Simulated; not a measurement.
# C6H18InN3: a spread of methods and bases, part 2 of 2

Gaussian basis; the settings change from run to run.

## Step 8: PBE0-DH/x2c-TZVPPall

Set apart from the defaults: atoms shaken by 0.15 Å.

Input file in.yaml:

```yaml
crystal:
  periodic: [false, false, false]
  atoms:
    - {symbol: C, position_ang: [2.107723, -1.389131, 1.502007]}
    - {symbol: N, position_ang: [1.343595, -0.320386, 1.614962]}
    - {symbol: C, position_ang: [1.546016, 0.542899, 2.523210]}
    - {symbol: In, position_ang: [-0.213050, -0.186381, 0.143652]}
    - {symbol: N, position_ang: [-1.812504, 1.251600, 0.340706]}
    - {symbol: C, position_ang: [-1.918463, 1.871274, 1.508878]}
    - {symbol: C, position_ang: [-2.170714, 1.941847, -0.764480]}
    - {symbol: N, position_ang: [0.152443, -1.008363, -1.774968]}
    - {symbol: C, position_ang: [-1.278774, -1.476718, -2.505156]}
    - {symbol: C, position_ang: [1.328507, -1.586784, -2.082389]}
    - {symbol: H, position_ang: [2.082897, -2.032764, 2.574886]}
    - {symbol: H, position_ang: [1.876977, -1.995074, 0.859911]}
    - {symbol: H, position_ang: [3.207283, -1.243869, 1.018490]}
    - {symbol: H, position_ang: [1.906403, 0.119998, 3.273992]}
    - {symbol: H, position_ang: [1.047359, 1.528600, 2.406321]}
    - {symbol: H, position_ang: [2.515725, 1.226263, 2.284307]}
    - {symbol: H, position_ang: [-1.356728, 2.757632, 1.679337]}
    - {symbol: H, position_ang: [-2.713630, 1.745962, 1.624077]}
    - {symbol: H, position_ang: [-1.569484, 1.275901, 2.526751]}
    - {symbol: H, position_ang: [-3.437626, 2.139771, -0.517678]}
    - {symbol: H, position_ang: [-2.047634, 2.990896, -0.633207]}
    - {symbol: H, position_ang: [-1.953287, 1.574509, -1.891868]}
    - {symbol: H, position_ang: [-0.964140, -0.570968, -3.479467]}
    - {symbol: H, position_ang: [-1.042154, -1.993630, -3.065817]}
    - {symbol: H, position_ang: [-1.684924, -0.729631, -2.170054]}
    - {symbol: H, position_ang: [1.208333, -2.629238, -2.616944]}
    - {symbol: H, position_ang: [2.222831, -1.620234, -1.373515]}
    - {symbol: H, position_ang: [1.540768, -1.086390, -3.135130]}
basis:
  gaussian: {orbitals: x2c-TZVPPall}
hamiltonian: {xc: {name: PBE0-DH}}
```

Launch:

```sh
$ dft run in.yaml --threads 4 --pin off --events-out ev --progress --plain --max-ram 63488MiB --backend cuda --devices 0, --max-vram 37GiB
```

The log of the run, cut to the lines that bear on the results:

```text
Functional definition: PBE0-DH
  name "PBE0-DH"
  cite "Brémond & Adamo, J. Chem. Phys. 135, 024106 (2011) doi:10.1063/1.3604569"
  cite "Perdew, Burke & Ernzerhof, Phys. Rev. Lett. 77, 3865 (1996) doi:10.1103/PhysRevLett.77.3865"
[...]
3662 factors; integrals over basis functions are off by at most 1.3e-3 eV
[...]
mean field -170972.70632264 eV, -6283.1310678943 hartree, gradient 5.7e-6 eV, S^2 0.000000; 0 other end points of the search recorded, 0 dependent functions left out
27 core orbitals not correlated: weight in the atoms' cores, before any rotation towards them, 1.000 or more for the frozen orbitals, at most 0.000 for the correlated occupied ones
reference -170972.70635582 eV, -6283.1310691136 hartree; 35, 35 occupied and 529, 529 virtual orbitals, 3662 factors
second order -68.77765412 eV of doubles, -0.00000000 eV of singles
Total energy: -170981.30356258 eV, -6283.4470106349 hartree
Relativity: scalar
```

Run time: 8.5 s. Hardware: 1 × H100 (card shared with other runs) with 4 threads of AMD EPYC 7R13, shared host; peak host memory 3.5 GiB.

## Step 9: RPA/def2-TZVPP

Options: correlated electrons set to all.

Input file in.yaml:

```yaml
crystal:
  periodic: [false, false, false]
  atoms:
    - {symbol: C, position_ang: [2.159244, -1.528079, 1.503294]}
    - {symbol: N, position_ang: [1.285530, -0.386431, 1.507809]}
    - {symbol: C, position_ang: [1.673894, 0.603567, 2.475199]}
    - {symbol: In, position_ang: [-0.007340, -0.007922, 0.004394]}
    - {symbol: N, position_ang: [-1.559535, 1.245677, 0.311793]}
    - {symbol: C, position_ang: [-1.876778, 1.773967, 1.610645]}
    - {symbol: C, position_ang: [-2.207868, 1.964523, -0.751067]}
    - {symbol: N, position_ang: [0.054755, -1.130399, -1.672207]}
    - {symbol: C, position_ang: [-1.042743, -1.193339, -2.598686]}
    - {symbol: C, position_ang: [1.278184, -1.640702, -2.228523]}
    - {symbol: H, position_ang: [2.191124, -2.001820, 2.497158]}
    - {symbol: H, position_ang: [1.815260, -2.286953, 0.796566]}
    - {symbol: H, position_ang: [3.200023, -1.271851, 1.241057]}
    - {symbol: H, position_ang: [1.660152, 0.189548, 3.495997]}
    - {symbol: H, position_ang: [0.996811, 1.460848, 2.461501]}
    - {symbol: H, position_ang: [2.693387, 0.987710, 2.302442]}
    - {symbol: H, position_ang: [-1.551706, 2.820413, 1.740485]}
    - {symbol: H, position_ang: [-2.963950, 1.756567, 1.786227]}
    - {symbol: H, position_ang: [-1.413858, 1.181049, 2.402990]}
    - {symbol: H, position_ang: [-3.303927, 1.921449, -0.649606]}
    - {symbol: H, position_ang: [-1.932789, 3.032540, -0.769925]}
    - {symbol: H, position_ang: [-1.953774, 1.546068, -1.727725]}
    - {symbol: H, position_ang: [-0.873201, -0.590479, -3.507215]}
    - {symbol: H, position_ang: [-1.214778, -2.228426, -2.933641]}
    - {symbol: H, position_ang: [-1.970482, -0.846523, -2.137509]}
    - {symbol: H, position_ang: [1.171949, -2.697207, -2.521990]}
    - {symbol: H, position_ang: [2.097756, -1.582702, -1.508461]}
    - {symbol: H, position_ang: [1.594649, -1.091083, -3.131023]}
basis:
  gaussian: {orbitals: def2-TZVPP}
hamiltonian: {xc: {name: r2SCAN}}
correlation: {method: rpa, electrons: all}
```

Same command.

The log of the run, cut to the lines that bear on the results:

```text
Functional definition: r2SCAN
  name "r2SCAN"
  cite "Furness, Kaplan, Ning, Perdew & Sun, J. Phys. Chem. Lett. 11, 8208 (2020) doi:10.1021/acs.jpclett.0c02405"
  cite "Furness, Kaplan, Ning, Perdew & Sun, J. Phys. Chem. Lett. 11, 9248 (2020) doi:10.1021/acs.jpclett.0c03077"
  parent r2scan
[...]
3582 factors; integrals over basis functions are off by at most 1.1e-3 eV
[...]
mean field -16158.27611895 eV, -593.8056948986 hartree, gradient 1.6e-6 eV, S^2 0.000000; 0 other end points of the search recorded, 0 dependent functions left out
reference -16061.85116533 eV, -590.2621432122 hartree; 48, 48 occupied and 533, 533 virtual orbitals, 3582 factors
Total energy: -16156.62184090 eV, -593.7449013014 hartree
```

Run time: 9 s. Hardware: 1 × H100 (card shared with other runs) with 4 threads of AMD EPYC 7R13, shared host; peak host memory 3.5 GiB.

## Step 10: All runs side by side

```
               level  charge  multiplicity               geometry  functions  energy (eV)   time
rPW86-PBE/def2-TZVPP       0             1                 shaken        581   -16170.980   16 s
     revPBE/def2-SVP       0             1                relaxed        242   -16150.145    7 s
    B97M-V/def2-SVPD       0             1  relaxed, point charge        356   -16149.999  6.5 s
B2GP-PLYP/def2-TZVPD       1             2                relaxed        551   -16135.834   21 s
  r2SCAN50/def2-TZVP       1             2                 shaken        437   -16145.902   10 s
 CAM-B3LYP/def2-TZVP       1             2                 shaken        437   -16135.028   16 s
PBE0-DH/x2c-TZVPPall       0             1                 shaken        591  -170981.304  8.5 s
      RPA/def2-TZVPP       0             1                relaxed        581   -16156.622    9 s
```

## Step 11: What came out

What follows sums up all 2 parts.

| quantity | value |
| --- | --- |
| runs | 8 |
| quickest | B97M-V/def2-SVPD, 6.5 s |
| slowest | B2GP-PLYP/def2-TZVPD, 21 s |
| spread of total energies, same state and geometry | 6.5 eV |

What this shows: B2GP-PLYP/def2-TZVPD took 3 times as long as B97M-V/def2-SVPD. The jobs differ in tasks and options as well as level. The totals spread over 6 eV; they can't be compared across methods or bases. At the PBE0-D4/def2-TZVP geometry and in the same state, runs without warnings or point charges leave forces up to 0.58 eV/Å (revPBE/def2-SVP).
